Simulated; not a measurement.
# BH₅S₃Si: a spread of methods and bases

How do the results and run time of BH₅S₃Si respond when the settings are drawn wide?

Program: an electronic-structure code, Gaussian basis. Level of theory: the settings change from run to run. These are calculated values, not measurements.

## Step 1: The relaxed structure

An earlier PBE0-D4 in a triple-zeta def2 set relaxation fixed the geometry.

SMILES `[SiH3]B(S)SS`, 10 atoms, charge 0, spin multiplicity 1.

Atoms are counted from 1 here; the program's logs count them from 0.

Bond lengths: Si1–B2 2.011 Å, Si1–H6 1.488 Å, Si1–H7 1.487 Å, Si1–H8 1.492 Å, B2–S3 1.792 Å, B2–S4 1.795 Å, S3–H9 1.343 Å, S4–S5 2.064 Å, S5–H10 1.345 Å. Angles: B2–Si1–H6 111.5°, B2–Si1–H7 111.6°, B2–Si1–H8 108.5°, H6–Si1–H7 109.0°, H6–Si1–H8 108.0°, H7–Si1–H8 108.2°, Si1–B2–S3 122.2°, Si1–B2–S4 123.1°, S3–B2–S4 114.7°, B2–S3–H9 96.9°, B2–S4–S5 104.0°, S4–S5–H10 97.2°.

## Step 2: rPW86-PBE/def2-TZVPP

Options: a point charge of 0.50 e beside it, D4 dispersion, relativity set to none, high accuracy, the search for lower states set to light.

File in.yaml:

```yaml
crystal:
  periodic: [false, false, false]
  atoms:
    - {symbol: Si, position_ang: [-1.006950, 0.648885, -0.065126]}
    - {symbol: B, position_ang: [0.349705, -0.792328, -0.420826]}
    - {symbol: S, position_ang: [0.292465, -1.817934, -1.889608]}
    - {symbol: S, position_ang: [1.707387, -1.156542, 0.696013]}
    - {symbol: S, position_ang: [1.421923, 0.147044, 2.271186]}
    - {symbol: H, position_ang: [-0.363243, 1.984830, 0.053489]}
    - {symbol: H, position_ang: [-1.784782, 0.376056, 1.171994]}
    - {symbol: H, position_ang: [-1.960065, 0.696663, -1.212647]}
    - {symbol: H, position_ang: [-0.804791, -1.264485, -2.431103]}
    - {symbol: H, position_ang: [2.231554, 1.126610, 1.829429]}
basis:
  gaussian: {orbitals: def2-TZVPP, point_charges: [{charge: 0.50, position_ang: [6.434, -0.622, 0.181]}]}
hamiltonian: {xc: {name: rPW86-PBE}, dispersion: d4, pseudopotentials: {relativity: none}}
accuracy: high
scf: {lower_state_search: light}
```

Run with:

```
dft run in.yaml --threads 4 --pin off --events-out ev --progress --plain --max-ram 10444MiB
```

The log of the run:

```text
Functional definition: rPW86-PBE
  name "rPW86-PBE"
  cite "Murray, Lee & Langreth, J. Chem. Theory Comput. 5, 2754 (2009) doi:10.1021/ct900365q"
  cite "Perdew, Burke & Ernzerhof, Phys. Rev. Lett. 77, 3865 (1996) doi:10.1103/PhysRevLett.77.3865"
  parent pbe
  exchange = rpw86_x
  correlation = pbe_c
4639 factors; integrals over basis functions are off by at most 1.9e-8 eV
mean field evaluation 1: about -41179.0715 eV, gradient 3.8e1 eV
mean field evaluation 2: about -41170.4996 eV, gradient 6.4e1 eV
mean field evaluation 4: about -41183.6233 eV, gradient 3.8e0 eV
mean field evaluation 8: about -41183.6409 eV, gradient 6.6e-1 eV
mean field evaluation 16: about -41183.6421 eV, gradient 4.5e-4 eV
mean field -41183.64209290 eV, -1513.4709316390 hartree, gradient 4.4e-8 eV, S^2 0.000000; 0 other end points of the search recorded, 0 dependent functions left out
reference -41183.64210731 eV, -1513.4709321684 hartree; 36, 36 occupied and 233, 233 virtual orbitals, 4639 factors
Total energy: -41184.04601190 eV, -1513.4857753884 hartree
```

It took 16 s on 4 threads of Intel Xeon Platinum 8488C, shared host; peak memory 2 GiB.

## Step 3: r2SCAN0/cc-pVTZ

This run has D4 dispersion.

in.yaml: that of step 2 with these lines changed.

```diff
@@ -14,5 +14,4 @@
 basis:
-  gaussian: {orbitals: def2-TZVPP, point_charges: [{charge: 0.50, position_ang: [6.434, -0.622, 0.181]}]}
-hamiltonian: {xc: {name: rPW86-PBE}, dispersion: d4, pseudopotentials: {relativity: none}}
-accuracy: high
-scf: {lower_state_search: light}
+  gaussian: {orbitals: cc-pVTZ}
+hamiltonian: {xc: {name: r2SCAN0}, dispersion: d4}
+output: {forces: true}
```

The command is unchanged.

The log of the run, shortened:

```text
Functional definition: r2SCAN0
  name "r2SCAN0"
  cite "Bursch, Neugebauer, Ehlert & Grimme, J. Chem. Phys. 156, 134105 (2022) doi:10.1063/5.0086040"
  cite "Furness, Kaplan, Ning, Perdew & Sun, J. Phys. Chem. Lett. 11, 8208 (2020) doi:10.1021/acs.jpclett.0c02405"
  cite "Furness, Kaplan, Ning, Perdew & Sun, J. Phys. Chem. Lett. 11, 9248 (2020) doi:10.1021/acs.jpclett.0c03077"
  parent r2scan
[...]
1648 factors; their error is unknown
[...]
mean field -41140.91612447 eV, -1511.9007812599 hartree, gradient 1.2e-5 eV, S^2 0.000000; 0 other end points of the search recorded, 0 dependent functions left out
[...]
reference -41140.91613440 eV, -1511.9007816248 hartree; 36, 36 occupied and 200, 200 virtual orbitals, 1648 factors
Total energy: -41141.01888320 eV, -1511.9045575732 hartree
Atom 0 at    -1.006950     0.648885    -0.065126 Å, force    -0.085117     0.068864    -0.000352 eV/Å
Atom 1 at     0.349705    -0.792328    -0.420826 Å, force    -0.026619     0.030440     0.008706 eV/Å
Atom 2 at     0.292465    -1.817934    -1.889608 Å, force    -0.079619     0.020860    -0.065697 eV/Å
Atom 3 at     1.707387    -1.156542     0.696013 Å, force     0.039133    -0.079783    -0.068174 eV/Å
Atom 4 at     1.421923     0.147044     2.271186 Å, force     0.066730     0.139178     0.068171 eV/Å
Atom 5 at    -0.363243     1.984830     0.053489 Å, force    -0.033071    -0.070735    -0.004513 eV/Å
Atom 6 at    -1.784782     0.376056     1.171994 Å, force     0.043349     0.016394    -0.065583 eV/Å
Atom 7 at    -1.960065     0.696663    -1.212647 Å, force     0.050637    -0.003002     0.059559 eV/Å
Atom 8 at    -0.804791    -1.264485    -2.431103 Å, force     0.084976    -0.048389     0.033466 eV/Å
Atom 9 at     2.231554     1.126610     1.829429 Å, force    -0.060398    -0.073826     0.034417 eV/Å
Dipole moment:    -0.030060     0.214603    -0.102571 e Å
```

Wall time 5.5 s (4 threads of Intel Xeon Platinum 8488C, shared host); peak memory 0.86 GiB.

Largest force 0.169 eV/Å, dipole 1.15 D.

## Step 4: wB97X-V/6-31++G**

Options: density fitting with def2-universal-jkfit, high accuracy.

in.yaml: that of step 3 with these lines changed.

```diff
@@ -14,4 +14,4 @@
 basis:
-  gaussian: {orbitals: cc-pVTZ}
-hamiltonian: {xc: {name: r2SCAN0}, dispersion: d4}
-output: {forces: true}
+  gaussian: {orbitals: "6-31++G**", fitting: {mean_field: def2-universal-jkfit}}
+hamiltonian: {xc: {name: wB97X-V}}
+accuracy: high
```

Same command.

The log of the run, shortened:

```text
Functional definition: wB97X-V
  name "wB97X-V"
  cite "Mardirossian & Head-Gordon, Phys. Chem. Chem. Phys. 16, 9904 (2014) doi:10.1039/C3CP54374A"
  cite "Becke, J. Chem. Phys. 107, 8554 (1997) doi:10.1063/1.475007"
  cite "Vydrov & Van Voorhis, J. Chem. Phys. 133, 244103 (2010) doi:10.1063/1.3521275"
[...]
      + integral(e_c_pw_opposite_spin*poly(b97_u_opposite, cos0, cos1)) + vv10(b, c)
677 factors; integrals over basis functions are off by at most 3.3e-1 eV
677 factors; integrals over basis functions are off by at most 4.8e-5 eV
[...]
mean field -41134.55706562 eV, -1511.6670901573 hartree, gradient 6.1e-8 eV, S^2 0.000000; 0 other end points of the search recorded, 0 dependent functions left out
reference -41134.55706525 eV, -1511.6670901439 hartree; 36, 36 occupied and 105, 105 virtual orbitals, 677 factors
Total energy: -41134.55706525 eV, -1511.6670901439 hartree
```

Wall time 17 s (4 threads of Intel Xeon Platinum 8488C, shared host); peak memory 0.69 GiB.

## Step 5: BHLYP/def2-SVP

Options: D3(BJ) with three-body dispersion.

in.yaml: that of step 4 with these lines changed.

```diff
@@ -14,4 +14,4 @@
 basis:
-  gaussian: {orbitals: "6-31++G**", fitting: {mean_field: def2-universal-jkfit}}
-hamiltonian: {xc: {name: wB97X-V}}
-accuracy: high
+  gaussian: {orbitals: def2-SVP}
+hamiltonian: {xc: {name: BHLYP}, dispersion: d3bjatm}
+output: {forces: true}
```

The command is unchanged.

The log of the run, shortened:

```text
Functional definition: BHLYP
  name "BHLYP"
  cite "Becke, J. Chem. Phys. 98, 1372 (1993) doi:10.1063/1.464304"
  cite "Becke, Phys. Rev. A 38, 3098 (1988) doi:10.1103/PhysRevA.38.3098"
  cite "Lee, Yang & Parr, Phys. Rev. B 37, 785 (1988) doi:10.1103/PhysRevB.37.785"
[...]
1051 factors; integrals over basis functions are off by at most 1.2e-3 eV
[...]
mean field -41128.84291636 eV, -1511.4570990452 hartree, gradient 4.3e-5 eV, S^2 0.000000; 0 other end points of the search recorded, 0 dependent functions left out
[...]
reference -41128.84309611 eV, -1511.4571056508 hartree; 36, 36 occupied and 75, 75 virtual orbitals, 1051 factors
Total energy: -41129.39029911 eV, -1511.4772149902 hartree
Atom 0 at    -1.006950     0.648885    -0.065126 Å, force    -0.150209     0.137595     0.053732 eV/Å
Atom 1 at     0.349705    -0.792328    -0.420826 Å, force    -0.011486    -0.023366    -0.050568 eV/Å
Atom 2 at     0.292465    -1.817934    -1.889608 Å, force    -0.100278     0.035420    -0.063950 eV/Å
Atom 3 at     1.707387    -1.156542     0.696013 Å, force     0.179696    -0.369652    -0.307891 eV/Å
Atom 4 at     1.421923     0.147044     2.271186 Å, force    -0.015154     0.383678     0.377945 eV/Å
Atom 5 at    -0.363243     1.984830     0.053489 Å, force    -0.036533    -0.086647    -0.012060 eV/Å
Atom 6 at    -1.784782     0.376056     1.171994 Å, force     0.047911     0.018297    -0.092266 eV/Å
Atom 7 at    -1.960065     0.696663    -1.212647 Å, force     0.058409     0.003495     0.070136 eV/Å
Atom 8 at    -0.804791    -1.264485    -2.431103 Å, force     0.069234    -0.061314    -0.008330 eV/Å
Atom 9 at     2.231554     1.126610     1.829429 Å, force    -0.041588    -0.037507     0.033254 eV/Å
Dipole moment:    -0.023641     0.235425    -0.116005 e Å
```

Run time: 1.4 s. Hardware: 4 threads of Intel Xeon Platinum 8488C, shared host; peak memory 0.26 GiB.

Largest force 0.539 eV/Å, dipole 1.27 D.

## Step 6: B2GP-PLYP/aug-pcseg-2

in.yaml: that of step 5 with these lines changed.

```diff
@@ -14,4 +14,3 @@
 basis:
-  gaussian: {orbitals: def2-SVP}
-hamiltonian: {xc: {name: BHLYP}, dispersion: d3bjatm}
-output: {forces: true}
+  gaussian: {orbitals: aug-pcseg-2}
+hamiltonian: {xc: {name: B2GP-PLYP}}
```

Launched as before.

The log of the run, shortened:

```text
Functional definition: B2GP-PLYP
  name "B2GP-PLYP"
  cite "Karton, Tarnopolsky, Lamère, Schatz & Martin, J. Phys. Chem. A 112, 12868 (2008) doi:10.1021/jp801805p"
  cite "Becke, Phys. Rev. A 38, 3098 (1988) doi:10.1103/PhysRevA.38.3098"
  cite "Lee, Yang & Parr, Phys. Rev. B 37, 785 (1988) doi:10.1103/PhysRevB.37.785"
[...]
2263 factors; integrals over basis functions are off by at most 3.7e-4 eV
[...]
mean field -41116.69290058 eV, -1511.0105942008 hartree, gradient 9.8e-6 eV, S^2 0.000000; 0 other end points of the search recorded, 0 dependent functions left out
21 core orbitals not correlated: weight in the atoms' cores, before any rotation towards them, 1.000 or more for the frozen orbitals, at most 0.000 for the correlated occupied ones
reference -41116.69306905 eV, -1511.0106003921 hartree; 15, 15 occupied and 325, 325 virtual orbitals, 2263 factors
second order -23.87283870 eV of doubles, -0.00000000 eV of singles
Total energy: -41125.28729098 eV, -1511.3264322227 hartree
```

It took 13 s on 4 threads of Intel Xeon Platinum 8488C, shared host; peak memory 1.8 GiB.

## Step 7: revPBE/aug-cc-pVDZ

Set apart from the defaults: multiplicity 3, restricted open-shell orbitals, D3(BJ) with three-body dispersion.

in.yaml: that of step 6 with these lines changed.

```diff
@@ -14,3 +14,5 @@
 basis:
-  gaussian: {orbitals: aug-pcseg-2}
-hamiltonian: {xc: {name: B2GP-PLYP}}
+  gaussian: {orbitals: aug-cc-pVDZ}
+magnetization: {spin_polarized: false, initial_magnetization: 2}
+hamiltonian: {xc: {name: revPBE}, dispersion: d3bjatm}
+output: {forces: true}
```

Same command.

The log of the run, shortened:

```text
Functional definition: revPBE
  name "revPBE"
  cite "Zhang & Yang, Phys. Rev. Lett. 80, 890 (1998) doi:10.1103/PhysRevLett.80.890"
  cite "Perdew, Burke & Ernzerhof, Phys. Rev. Lett. 77, 3865 (1996) doi:10.1103/PhysRevLett.77.3865"
[...]
1860 factors; their error is unknown
[...]
mean field -41131.66886809 eV, -1511.5609508560 hartree, gradient 6.0e-6 eV, S^2 2.000000; 12 other end points of the search recorded, 0 dependent functions left out
[...]
reference -41131.66898759 eV, -1511.5609552474 hartree; 37, 35 occupied and 139, 141 virtual orbitals, 1860 factors
Total energy: -41132.46949750 eV, -1511.5903734441 hartree
Atom 0 at    -1.006950     0.648885    -0.065126 Å, force    -0.024794    -0.011495    -0.191640 eV/Å
Atom 1 at     0.349705    -0.792328    -0.420826 Å, force    -0.300224    -0.534957     0.055298 eV/Å
Atom 2 at     0.292465    -1.817934    -1.889608 Å, force     0.655549    -0.649814     0.111507 eV/Å
Atom 3 at     1.707387    -1.156542     0.696013 Å, force     1.500385    -3.195718    -4.334295 eV/Å
Atom 4 at     1.421923     0.147044     2.271186 Å, force    -1.633204     3.406790     4.703595 eV/Å
Atom 5 at    -0.363243     1.984830     0.053489 Å, force     0.203050     0.370617     0.084474 eV/Å
Atom 6 at    -1.784782     0.376056     1.171994 Å, force    -0.146791    -0.095609     0.380081 eV/Å
Atom 7 at    -1.960065     0.696663    -1.212647 Å, force    -0.261522     0.063307    -0.236262 eV/Å
Atom 8 at    -0.804791    -1.264485    -2.431103 Å, force    -0.774633     0.427094    -0.555164 eV/Å
Atom 9 at     2.231554     1.126610     1.829429 Å, force     0.782184     0.219784    -0.017595 eV/Å
Dipole moment:    -0.014401     0.152332    -0.075756 e Å
```

Wall time 21 s (4 threads of Intel Xeon Platinum 8488C, shared host); peak memory 0.76 GiB.

Largest force 6.033 eV/Å, dipole 0.82 D.

## Step 8: revPBE/def2-SVP

in.yaml: that of step 7 with these lines changed.

```diff
@@ -14,5 +14,3 @@
 basis:
-  gaussian: {orbitals: aug-cc-pVDZ}
-magnetization: {spin_polarized: false, initial_magnetization: 2}
-hamiltonian: {xc: {name: revPBE}, dispersion: d3bjatm}
-output: {forces: true}
+  gaussian: {orbitals: def2-SVP}
+hamiltonian: {xc: {name: revPBE}}
```

The command is unchanged.

The log of the run:

```text
Functional definition: revPBE
  name "revPBE"
  cite "Zhang & Yang, Phys. Rev. Lett. 80, 890 (1998) doi:10.1103/PhysRevLett.80.890"
  cite "Perdew, Burke & Ernzerhof, Phys. Rev. Lett. 77, 3865 (1996) doi:10.1103/PhysRevLett.77.3865"
  parameter kappa = 1.245
  parameter beta = 0.06672455060314922
  exchange = pbe_x(kappa = kappa, mu = beta*pi^2/3)
  correlation = pbe_c(beta = beta)
1255 factors; their error is unknown
mean field evaluation 1: about -41119.2053 eV, gradient 2.7e1 eV
mean field evaluation 2: about -41115.5422 eV, gradient 4.3e1 eV
mean field evaluation 4: about -41121.7806 eV, gradient 2.1e0 eV
mean field evaluation 8: about -41121.7970 eV, gradient 5.1e-2 eV
mean field evaluation 16: about -41121.7061 eV, gradient 3.9e-5 eV
mean field -41121.70606431 eV, -1511.1948245701 hartree, gradient 3.9e-5 eV, S^2 0.000000; 0 other end points of the search recorded, 0 dependent functions left out
reference -41121.70610694 eV, -1511.1948261365 hartree; 36, 36 occupied and 75, 75 virtual orbitals, 1255 factors
Total energy: -41121.70610694 eV, -1511.1948261365 hartree
```

It took 0.8 s on 4 threads of Intel Xeon Platinum 8488C, shared host.

## Step 9: SPW92/def2-TZVPP

Options: unrestricted orbitals, density fitting with def2-universal-jkfit, a grid of angular degree 23, high accuracy.

in.yaml: that of step 8 with these lines changed.

```diff
@@ -14,3 +14,6 @@
 basis:
-  gaussian: {orbitals: def2-SVP}
-hamiltonian: {xc: {name: revPBE}}
+  gaussian: {orbitals: def2-TZVPP, fitting: {mean_field: def2-universal-jkfit}, final_grid: {core_spheres: 8, valence_spheres: 7, degree: 23}}
+magnetization: {spin_polarized: true, initial_magnetization: 0}
+hamiltonian: {xc: {name: SPW92}}
+accuracy: high
+output: {forces: true}
```

The command is unchanged.

The log of the run, shortened:

```text
Functional definition: SPW92
  name "SPW92"
  cite "Dirac, Proc. Camb. Phil. Soc. 26, 376 (1930) doi:10.1017/S0305004100016108"
  cite "Slater, Phys. Rev. 81, 385 (1951) doi:10.1103/PhysRev.81.385"
  cite "Perdew & Wang, Phys. Rev. B 45, 13244 (1992) doi:10.1103/PhysRevB.45.13244"
[...]
677 factors; integrals over basis functions are off by at most 1.3e0 eV
[...]
mean field -40992.62490785 eV, -1506.4511795644 hartree, gradient 6.3e-8 eV, S^2 0.000000; 0 other end points of the search recorded, 0 dependent functions left out
[...]
reference -40992.62491145 eV, -1506.4511796966 hartree; 36, 36 occupied and 233, 233 virtual orbitals, 677 factors
Total energy: -40992.62491145 eV, -1506.4511796966 hartree
Atom 0 at    -1.006950     0.648885    -0.065126 Å, force     0.333387    -0.321692    -0.044750 eV/Å
Atom 1 at     0.349705    -0.792328    -0.420826 Å, force    -0.024136     0.033452     0.013103 eV/Å
Atom 2 at     0.292465    -1.817934    -1.889608 Å, force     0.319557    -0.066255     0.288419 eV/Å
Atom 3 at     1.707387    -1.156542     0.696013 Å, force    -0.176668     0.061326    -0.161710 eV/Å
Atom 4 at     1.421923     0.147044     2.271186 Å, force    -0.267982    -0.236606     0.083038 eV/Å
Atom 5 at    -0.363243     1.984830     0.053489 Å, force     0.063671     0.144399     0.030430 eV/Å
Atom 6 at    -1.784782     0.376056     1.171994 Å, force    -0.076958    -0.013234     0.143232 eV/Å
Atom 7 at    -1.960065     0.696663    -1.212647 Å, force    -0.089712    -0.012275    -0.130684 eV/Å
Atom 8 at    -0.804791    -1.264485    -2.431103 Å, force    -0.287824     0.179659    -0.092458 eV/Å
Atom 9 at     2.231554     1.126610     1.829429 Å, force     0.206664     0.231226    -0.128619 eV/Å
Dipole moment:    -0.008163     0.192058    -0.098576 e Å
```

Wall time 1.5 s (4 threads of Intel Xeon Platinum 8488C, shared host); peak memory 0.43 GiB.

Largest force 0.465 eV/Å, dipole 1.04 D, ⟨S²⟩ 0.000.

## Step 10: r2SCAN/def2-SVPD

Set apart from the defaults: charge +1, multiplicity 2, density fitting with def2-universal-jkfit, a grid of angular degree 11, D4 dispersion, high accuracy.

in.yaml: that of step 9 with these lines changed.

```diff
@@ -14,5 +14,6 @@
 basis:
-  gaussian: {orbitals: def2-TZVPP, fitting: {mean_field: def2-universal-jkfit}, final_grid: {core_spheres: 8, valence_spheres: 7, degree: 23}}
-magnetization: {spin_polarized: true, initial_magnetization: 0}
-hamiltonian: {xc: {name: SPW92}}
+  gaussian: {orbitals: def2-SVPD, fitting: {mean_field: def2-universal-jkfit}, final_grid: {core_spheres: 5, valence_spheres: 4, degree: 11}}
+total_charge: 1
+magnetization: {spin_polarized: true, initial_magnetization: 1}
+hamiltonian: {xc: {name: r2SCAN}, dispersion: d4}
 accuracy: high
```

The command is unchanged.

The log of the run, shortened:

```text
Functional definition: r2SCAN
  name "r2SCAN"
  cite "Furness, Kaplan, Ning, Perdew & Sun, J. Phys. Chem. Lett. 11, 8208 (2020) doi:10.1021/acs.jpclett.0c02405"
  cite "Furness, Kaplan, Ning, Perdew & Sun, J. Phys. Chem. Lett. 11, 9248 (2020) doi:10.1021/acs.jpclett.0c03077"
  parent r2scan
[...]
677 factors; integrals over basis functions are off by at most 3.3e-1 eV
[...]
mean field -41117.47099651 eV, -1511.0391886991 hartree, gradient 7.3e-8 eV, S^2 0.756258; 8 other end points of the search recorded, 0 dependent functions left out
[...]
reference -41117.47102999 eV, -1511.0391899291 hartree; 36, 35 occupied and 129, 130 virtual orbitals, 677 factors
Total energy: -41117.54739835 eV, -1511.0419964146 hartree
Atom 0 at    -1.006950     0.648885    -0.065126 Å, force    -0.803559     0.332155    -0.195006 eV/Å
Atom 1 at     0.349705    -0.792328    -0.420826 Å, force    -0.779878    -0.250359    -0.160826 eV/Å
Atom 2 at     0.292465    -1.817934    -1.889608 Å, force     0.284357    -0.634519     0.210053 eV/Å
Atom 3 at     1.707387    -1.156542     0.696013 Å, force     1.009316     0.333986    -0.147434 eV/Å
Atom 4 at     1.421923     0.147044     2.271186 Å, force    -0.839888    -0.030394     0.381965 eV/Å
Atom 5 at    -0.363243     1.984830     0.053489 Å, force     0.345032     0.033875     0.048773 eV/Å
Atom 6 at    -1.784782     0.376056     1.171994 Å, force     0.121386    -0.178776     0.178492 eV/Å
Atom 7 at    -1.960065     0.696663    -1.212647 Å, force     0.093996    -0.046547     0.007458 eV/Å
Atom 8 at    -0.804791    -1.264485    -2.431103 Å, force    -0.165056     0.388606    -0.332407 eV/Å
Atom 9 at     2.231554     1.126610     1.829429 Å, force     0.734294     0.051973     0.008933 eV/Å
Dipole moment:     0.149128     0.190524     0.049434 e Å
```

Run time: 12 s. Hardware: 4 threads of Intel Xeon Platinum 8488C, shared host; peak memory 0.34 GiB.

Largest force 1.073 eV/Å, ⟨S²⟩ 0.756.

## Step 11: All runs side by side

```
                level  charge  multiplicity               geometry  functions  energy (eV)   time
 rPW86-PBE/def2-TZVPP       0             1  relaxed, point charge        269   -41184.046   16 s
      r2SCAN0/cc-pVTZ       0             1                relaxed        236   -41141.019  5.5 s
    wB97X-V/6-31++G**       0             1                relaxed        141   -41134.557   17 s
       BHLYP/def2-SVP       0             1                relaxed        111   -41129.390  1.4 s
B2GP-PLYP/aug-pcseg-2       0             1                relaxed        361   -41125.287   13 s
   revPBE/aug-cc-pVDZ       0             3                relaxed        176   -41132.469   21 s
      revPBE/def2-SVP       0             1                relaxed        111   -41121.706  0.8 s
     SPW92/def2-TZVPP       0             1                relaxed        269   -40992.625  1.5 s
     r2SCAN/def2-SVPD       1             2                relaxed        165   -41117.547   12 s
```

## Step 12: Results

```
                                         quantity                     value
                                             runs                         9
                                         quickest    revPBE/def2-SVP, 0.8 s
                                          slowest  revPBE/aug-cc-pVDZ, 21 s
spread of total energies, same state and geometry                  148.4 eV
                  dipole, same state and geometry            1.04 to 1.27 D
```

In words: Run time spans a factor of 26, from revPBE/def2-SVP to revPBE/aug-cc-pVDZ. The jobs differ in tasks and options as well as level. At the PBE0-D4/def2-TZVP geometry and in the same state, the sound runs without point charges leave forces up to 0.54 eV/Å (BHLYP/def2-SVP). At that geometry and state the dipole changes by 22 % between the lowest and highest value.
